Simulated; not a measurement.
# C2HGa (quintet): correlated methods under varied settings, part 2 of 2

Gaussian basis; the settings change from run to run. The steps go on from the part before.

## Step 8: BCCD(T) on UHF/cc-pVDZ

Contents of in.yaml:

```yaml
crystal:
  periodic: [false, false, false]
  atoms:
    - {symbol: C, position_ang: [0.000000, -0.079629, 2.463328]}
    - {symbol: C, position_ang: [0.000000, 0.277658, 1.282178]}
    - {symbol: Ga, position_ang: [0.000000, -0.051396, -0.621976]}
    - {symbol: H, position_ang: [0.000000, 1.195550, -1.607336]}
basis:
  gaussian: {orbitals: cc-pVDZ}
magnetization: {spin_polarized: true, initial_magnetization: 4}
correlation: {method: bccd_t, electrons: outside_noble_gas}
```

Run with:

```
dft run in.yaml --threads 1 --pin off --events-out ev --progress --plain --max-ram 2393MiB
```

Log:

```text
Functional definition: HF
  name "HF"
  cite "Fock, Z. Phys. 61, 126 (1930) doi:10.1007/BF01340294"
  parent pbe
  exchange = exact_x
  correlation = 0
634 factors; integrals over basis functions are off by at most 8.6e-4 eV
mean field evaluation 1: about -54399.5020 eV, gradient 1.0e1 eV
mean field evaluation 2: about -54399.5098 eV, gradient 1.0e1 eV
mean field evaluation 4: about -54401.5234 eV, gradient 3.0e0 eV
mean field evaluation 8: about -54402.0001 eV, gradient 8.3e-1 eV
mean field evaluation 16: about -54402.0751 eV, gradient 2.0e-6 eV
mean field evaluation 32: about -54402.0751 eV, gradient 1.3e-2 eV
mean field evaluation 64: about -54401.7017 eV, gradient 2.0e-6 eV
mean field evaluation 96: about -54401.6890 eV, gradient 7.0e-1 eV
mean field evaluation 128: about -54401.6130 eV, gradient 9.9e-1 eV
mean field evaluation 160: about -54401.0026 eV, gradient 2.9e-3 eV
mean field evaluation 192: about -54398.6428 eV, gradient 8.4e0 eV
mean field evaluation 224: about -54400.2768 eV, gradient 2.8e-3 eV
mean field evaluation 256: about -54400.4498 eV, gradient 1.7e0 eV
mean field evaluation 288: about -54401.0026 eV, gradient 3.0e-4 eV
mean field evaluation 320: about -54401.2432 eV, gradient 3.3e-1 eV
mean field evaluation 352: about -54400.2374 eV, gradient 4.2e-1 eV
mean field evaluation 384: about -54397.5763 eV, gradient 3.8e-3 eV
mean field evaluation 416: about -54398.3552 eV, gradient 7.2e0 eV
mean field evaluation 448: about -54398.4039 eV, gradient 1.9e-1 eV
mean field evaluation 480: about -54402.0548 eV, gradient 4.8e-1 eV
mean field evaluation 512: about -54400.2092 eV, gradient 8.7e0 eV
mean field evaluation 544: about -54401.2535 eV, gradient 1.9e-3 eV
mean field evaluation 576: about -54400.2768 eV, gradient 3.9e-3 eV
mean field evaluation 608: about -54401.7017 eV, gradient 2.0e-6 eV
mean field -54402.07513553 eV, -1999.2393861798 hartree, gradient 2.0e-6 eV, S^2 6.174594; 18 other end points of the search recorded, 0 dependent functions left out
determinant -54402.07513553 eV, -1999.2393861798 hartree, with singles and doubles -54408.79050985 eV, -1999.4861716342 hartree
determinant -54401.70171004 eV, -1999.2256630461 hartree, with singles and doubles -54408.44928037 eV, -1999.4736316821 hartree
determinant -54401.25353111 eV, -1999.2091927743 hartree, with singles and doubles -54407.72288118 eV, -1999.4469370044 hartree
determinant -54401.00264439 eV, -1999.1999728575 hartree, with singles and doubles -54407.57930907 eV, -1999.4416608266 hartree
determinant -54400.57219117 eV, -1999.1841539932 hartree, with singles and doubles -54407.53842896 eV, -1999.4401585100 hartree
determinant -54400.34927301 eV, -1999.1759619018 hartree, with singles and doubles -54407.78508712 eV, -1999.4492230303 hartree
determinant -54400.27678495 eV, -1999.1732980150 hartree, with singles and doubles -54406.81783846 eV, -1999.4136772979 hartree
determinant -54400.16180314 eV, -1999.1690725113 hartree, with singles and doubles -54406.48238646 eV, -1999.4013496640 hartree
determinant -54398.86055958 eV, -1999.1212526925 hartree, with singles and doubles -54405.94840920 eV, -1999.3817263616 hartree
determinant -54402.07513553 eV, -1999.2393861798 hartree, with singles and doubles -54408.81277321 eV, -1999.4869897977 hartree
determinant -54401.70171004 eV, -1999.2256630461 hartree, with singles and doubles -54408.46450480 eV, -1999.4741911695 hartree
16 core orbitals not correlated: weight in the atoms' cores, before any rotation towards them, 0.977 or more for the frozen orbitals, at most 0.025 for the correlated occupied ones
reference -54402.07513553 eV, -1999.2393861798 hartree; 8, 4 occupied and 36, 40 virtual orbitals, 634 factors
second order -5.51462893 eV of doubles, -0.00000000 eV of singles
cycle   1  -6.72578688 eV  change    1.2e-2 eV  update   2.4e-2
cycle   2  -6.72827725 eV  change   -2.5e-3 eV  update   9.3e-3
cycle   3  -6.71819625 eV  change    1.0e-2 eV  update   6.7e-3
cycle   4  -6.71529270 eV  change    2.9e-3 eV  update   3.9e-3
cycle   5  -6.71652218 eV  change   -1.2e-3 eV  update   2.1e-3
cycle   6  -6.71683148 eV  change   -3.1e-4 eV  update   1.4e-3
cycle   7  -6.71640777 eV  change    4.2e-4 eV  update   1.0e-3
cycle   8  -6.71596723 eV  change    4.4e-4 eV  update   7.0e-4
cycle   9  -6.71552440 eV  change    4.4e-4 eV  update   4.8e-4
cycle  10  -6.71534740 eV  change    1.8e-4 eV  update   3.2e-4
cycle  11  -6.71532421 eV  change    2.3e-5 eV  update   2.1e-4
cycle  12  -6.71533047 eV  change   -6.3e-6 eV  update   1.2e-4
cycle  13  -6.71536537 eV  change   -3.5e-5 eV  update   6.7e-5
cycle  14  -6.71539672 eV  change   -3.1e-5 eV  update   4.1e-5
cycle  15  -6.71540045 eV  change   -3.7e-6 eV  update   2.1e-5
cycle  16  -6.71541114 eV  change   -1.1e-5 eV  update   1.1e-5
perturbative correction -0.32262480 eV, -0.0118562428 hartree
Total energy: -54409.11317148 eV, -1999.4980292302 hartree
```

Wall time 13 s (1 thread of Intel Xeon 6975P-C, shared host).

From the report: ⟨S²⟩ of the determinant 6.175 (pure quintet: 6.00); correlation -7.0380 eV; largest double amplitude 0.07.

## Step 9: NEVPT4(SD)(8,6)/STO-3G

in.yaml, as its differences from that of step 8:

```diff
@@ -8,4 +8,5 @@
 basis:
-  gaussian: {orbitals: cc-pVDZ}
-magnetization: {spin_polarized: true, initial_magnetization: 4}
-correlation: {method: bccd_t, electrons: outside_noble_gas}
+  gaussian: {orbitals: STO-3G}
+magnetization: {spin_polarized: false, initial_magnetization: 4}
+correlation: {method: fic_nevpt4_sd, electrons: outside_noble_gas, active_space: {window: {electrons: 8, orbitals: 6}, states: [{multiplicity: 5, weights: [1, 1]}], root: 0}}
+scf: {lower_state_search: full}
```

Same command.

Log:

```text
Functional definition: HF
  name "HF"
  cite "Fock, Z. Phys. 61, 126 (1930) doi:10.1007/BF01340294"
  parent pbe
  exchange = exact_x
  correlation = 0
416 factors; integrals over basis functions are off by at most 4.3e-8 eV
mean field evaluation 1: about -53739.0870 eV, gradient 7.1e1 eV
mean field evaluation 2: about -53739.1199 eV, gradient 7.1e1 eV
mean field evaluation 4: about -53760.4648 eV, gradient 2.5e1 eV
mean field evaluation 8: about -53771.2423 eV, gradient 1.3e1 eV
mean field evaluation 16: about -53771.8370 eV, gradient 7.9e0 eV
mean field evaluation 32: about -53773.8549 eV, gradient 2.1e-5 eV
mean field evaluation 64: about -53773.8549 eV, gradient 3.2e-4 eV
mean field evaluation 96: about -53773.8612 eV, gradient 5.6e-3 eV
mean field evaluation 128: about -53773.8548 eV, gradient 1.1e-2 eV
mean field evaluation 160: about -53773.8598 eV, gradient 3.2e-1 eV
mean field evaluation 192: about -53773.8602 eV, gradient 2.5e-2 eV
mean field evaluation 224: about -53772.7237 eV, gradient 4.3e0 eV
mean field evaluation 256: about -53772.9892 eV, gradient 7.2e-1 eV
mean field evaluation 288: about -53769.1659 eV, gradient 1.3e1 eV
mean field evaluation 320: about -53694.8828 eV, gradient 5.4e1 eV
mean field evaluation 352: about -53646.2811 eV, gradient 1.2e2 eV
mean field evaluation 384: about -53707.8640 eV, gradient 1.0e2 eV
mean field evaluation 416: about -53772.6569 eV, gradient 5.5e0 eV
mean field evaluation 448: about -53772.5634 eV, gradient 4.8e0 eV
mean field evaluation 480: about -53773.0104 eV, gradient 2.9e-1 eV
mean field evaluation 512: about -53773.0537 eV, gradient 5.1e-5 eV
mean field -53773.86117498 eV, -1976.1529489482 hartree, gradient 3.9e-6 eV, S^2 6.000000; 22 other end points of the search recorded, 0 dependent functions left out
reference -53773.86117498 eV, -1976.1529489482 hartree; 24, 20 occupied and 5, 9 virtual orbitals, 416 factors
state -53773.86171446 eV, -1976.1529687737 hartree
state -53773.85544171 eV, -1976.1527382546 hartree
state -53773.86171446 eV, -1976.1529687737 hartree; corrected -53778.60086511 eV, -1976.3271293477 hartree
state -53773.85544171 eV, -1976.1527382546 hartree; corrected -53778.59205947 eV, -1976.3268057466 hartree
state -53773.54014085 eV, -1976.1411511617 hartree
state -53772.78354496 eV, -1976.1133467755 hartree
state -53773.54014085 eV, -1976.1411511617 hartree; corrected -53778.78256090 eV, -1976.3338065452 hartree
state -53772.78354496 eV, -1976.1133467755 hartree; corrected -53776.65959717 eV, -1976.2557890670 hartree
state -53773.86171446 eV, -1976.1529687737 hartree; corrected -53778.60086511 eV, -1976.3271293477 hartree
state -53773.85544171 eV, -1976.1527382546 hartree; corrected -53778.59205947 eV, -1976.3268057466 hartree
1 active orbitals were swapped for others, from the solution at -53773.16184291 eV, -1976.1272489686 hartree to that at -53773.85857809 eV, -1976.1528535142 hartree; typed "places" are swapped only where nearly empty or full, and so, without "given_window_search", are "orbital_numbers", "shells" and a window whose orbitals a file names under [Active]
WARN: 1 active orbitals are nearly empty or full. The corrections depend on them more than the energy does, and are more stable in an active space without them
Total energy: -53778.60086511 eV, -1976.3271293477 hartree
```

Wall time 6 s (1 thread of Intel Xeon 6975P-C, shared host).

From the report: 7 determinants; active occupations (of the averaged states) 2.00, 1.50, 1.50, 1.00, 1.00, 1.00. The report marks this result as in doubt.

## Step 10: CCSD(T) on UHF/cc-pVDZ

Contents of in.yaml:

```yaml
crystal:
  periodic: [false, false, false]
  atoms:
    - {symbol: C, position_ang: [0.000000, -0.079629, 2.463328]}
    - {symbol: C, position_ang: [0.000000, 0.277658, 1.282178]}
    - {symbol: Ga, position_ang: [0.000000, -0.051396, -0.621976]}
    - {symbol: H, position_ang: [0.000000, 1.195550, -1.607336]}
basis:
  gaussian: {orbitals: cc-pVDZ}
magnetization: {spin_polarized: true, initial_magnetization: 4}
correlation: {method: ccsd_t, electrons: valence}
```

Launched as before.

Log:

```text
Functional definition: HF
  name "HF"
  cite "Fock, Z. Phys. 61, 126 (1930) doi:10.1007/BF01340294"
  parent pbe
  exchange = exact_x
  correlation = 0
634 factors; integrals over basis functions are off by at most 8.6e-4 eV
mean field evaluation 1: about -54399.5020 eV, gradient 1.0e1 eV
mean field evaluation 2: about -54399.5098 eV, gradient 1.0e1 eV
mean field evaluation 4: about -54401.5234 eV, gradient 3.0e0 eV
mean field evaluation 8: about -54402.0001 eV, gradient 8.3e-1 eV
mean field evaluation 16: about -54402.0751 eV, gradient 2.0e-6 eV
mean field evaluation 32: about -54402.0751 eV, gradient 1.3e-2 eV
mean field evaluation 64: about -54401.7017 eV, gradient 2.0e-6 eV
mean field evaluation 96: about -54401.6890 eV, gradient 7.0e-1 eV
mean field evaluation 128: about -54401.6130 eV, gradient 9.9e-1 eV
mean field evaluation 160: about -54401.0026 eV, gradient 2.9e-3 eV
mean field evaluation 192: about -54398.6428 eV, gradient 8.4e0 eV
mean field evaluation 224: about -54400.2768 eV, gradient 2.8e-3 eV
mean field evaluation 256: about -54400.4498 eV, gradient 1.7e0 eV
mean field evaluation 288: about -54401.0026 eV, gradient 3.0e-4 eV
mean field evaluation 320: about -54401.2432 eV, gradient 3.3e-1 eV
mean field evaluation 352: about -54400.2374 eV, gradient 4.2e-1 eV
mean field evaluation 384: about -54397.5763 eV, gradient 3.8e-3 eV
mean field evaluation 416: about -54398.3552 eV, gradient 7.2e0 eV
mean field evaluation 448: about -54398.4039 eV, gradient 1.9e-1 eV
mean field evaluation 480: about -54402.0548 eV, gradient 4.8e-1 eV
mean field evaluation 512: about -54400.2092 eV, gradient 8.7e0 eV
mean field evaluation 544: about -54401.2535 eV, gradient 1.9e-3 eV
mean field evaluation 576: about -54400.2768 eV, gradient 3.9e-3 eV
mean field evaluation 608: about -54401.7017 eV, gradient 2.0e-6 eV
mean field -54402.07513553 eV, -1999.2393861798 hartree, gradient 2.0e-6 eV, S^2 6.174594; 18 other end points of the search recorded, 0 dependent functions left out
determinant -54402.07513553 eV, -1999.2393861798 hartree, with singles and doubles -54409.34615439 eV, -1999.5065911945 hartree
determinant -54401.70171004 eV, -1999.2256630461 hartree, with singles and doubles -54409.00897064 eV, -1999.4941999200 hartree
determinant -54401.25353111 eV, -1999.2091927743 hartree, with singles and doubles -54408.26475122 eV, -1999.4668503609 hartree
determinant -54401.00264439 eV, -1999.1999728575 hartree, with singles and doubles -54408.13997237 eV, -1999.4622648226 hartree
determinant -54400.57219117 eV, -1999.1841539932 hartree, with singles and doubles -54408.09203318 eV, -1999.4605030900 hartree
determinant -54400.34927301 eV, -1999.1759619018 hartree, with singles and doubles -54408.34993059 eV, -1999.4699806452 hartree
determinant -54400.27678495 eV, -1999.1732980150 hartree, with singles and doubles -54407.35860778 eV, -1999.4335502037 hartree
determinant -54400.16180314 eV, -1999.1690725113 hartree, with singles and doubles -54407.02587155 eV, -1999.4213223730 hartree
determinant -54398.86055958 eV, -1999.1212526925 hartree, with singles and doubles -54406.49159658 eV, -1999.4016881297 hartree
determinant -54402.07513553 eV, -1999.2393861798 hartree, with singles and doubles -54409.36790509 eV, -1999.5073905180 hartree
determinant -54401.70171004 eV, -1999.2256630461 hartree, with singles and doubles -54409.02378206 eV, -1999.4947442298 hartree
11 core orbitals not correlated: weight in the atoms' cores, before any rotation towards them, 1.000 or more for the frozen orbitals, at most 0.000 for the correlated occupied ones
reference -54402.07513553 eV, -1999.2393861798 hartree; 13, 9 occupied and 36, 40 virtual orbitals, 634 factors
second order -6.05933224 eV of doubles, -0.00000000 eV of singles
cycle   1  -7.29277364 eV  change   -4.1e-6 eV  update   5.3e-6
perturbative correction -0.33539946 eV, -0.0123257027 hartree
Total energy: -54409.70330863 eV, -1999.5197163707 hartree
```

Run time: 20 s. Hardware: 1 thread of Intel Xeon 6975P-C, shared host.

From the report: ⟨S²⟩ of the determinant 6.175 (pure quintet: 6.00); correlation -7.6282 eV; T1 0.037; largest double amplitude 0.08.

## Step 11: All runs side by side

 † marks a result that the program doubts.

| level | correlated | functions | energy (eV) | time |
| --- | --- | --- | --- | --- |
| MP2 on UHF/STO-3G | all | 29 | -53777.7032 | 3 s |
| CCSD on ROHF/STO-3G | all | 29 | -53779.2121 | 1.1 s |
| CCSD on UHF/cc-pVDZ | outside noble gas | 60 | -54408.8128 | 14 s |
| HF/6-31G |  | 49 | -54392.8264 | 2 s |
| CISD/cc-pVDZ | outside noble gas | 60 | -54408.1791 | 9 s |
| MP2 on ROHF/6-31G | outside noble gas | 49 | -54396.7431 | 3.5 s |
| BCCD(T) on UHF/cc-pVDZ | outside noble gas | 60 | -54409.1132 | 13 s |
| NEVPT4(SD)(8,6)/STO-3G (lowest root of an average) † | outside noble gas | 29 | -53778.6009 | 6 s |
| CCSD(T) on UHF/cc-pVDZ | valence | 60 | -54409.7033 | 20 s |

## Step 12: Summary of results

This closing draws on all 2 parts.

```
quantity                         value
    runs                             9
quickest    CCSD on ROHF/STO-3G, 1.1 s
 slowest  CCSD(T) on UHF/cc-pVDZ, 20 s
```

In words: Total energies in different bases, with other cores or another treatment of relativity can't be set against each other. CCSD(T) on UHF/cc-pVDZ took 19 times as long as CCSD on ROHF/STO-3G; the jobs differ in more than the method.
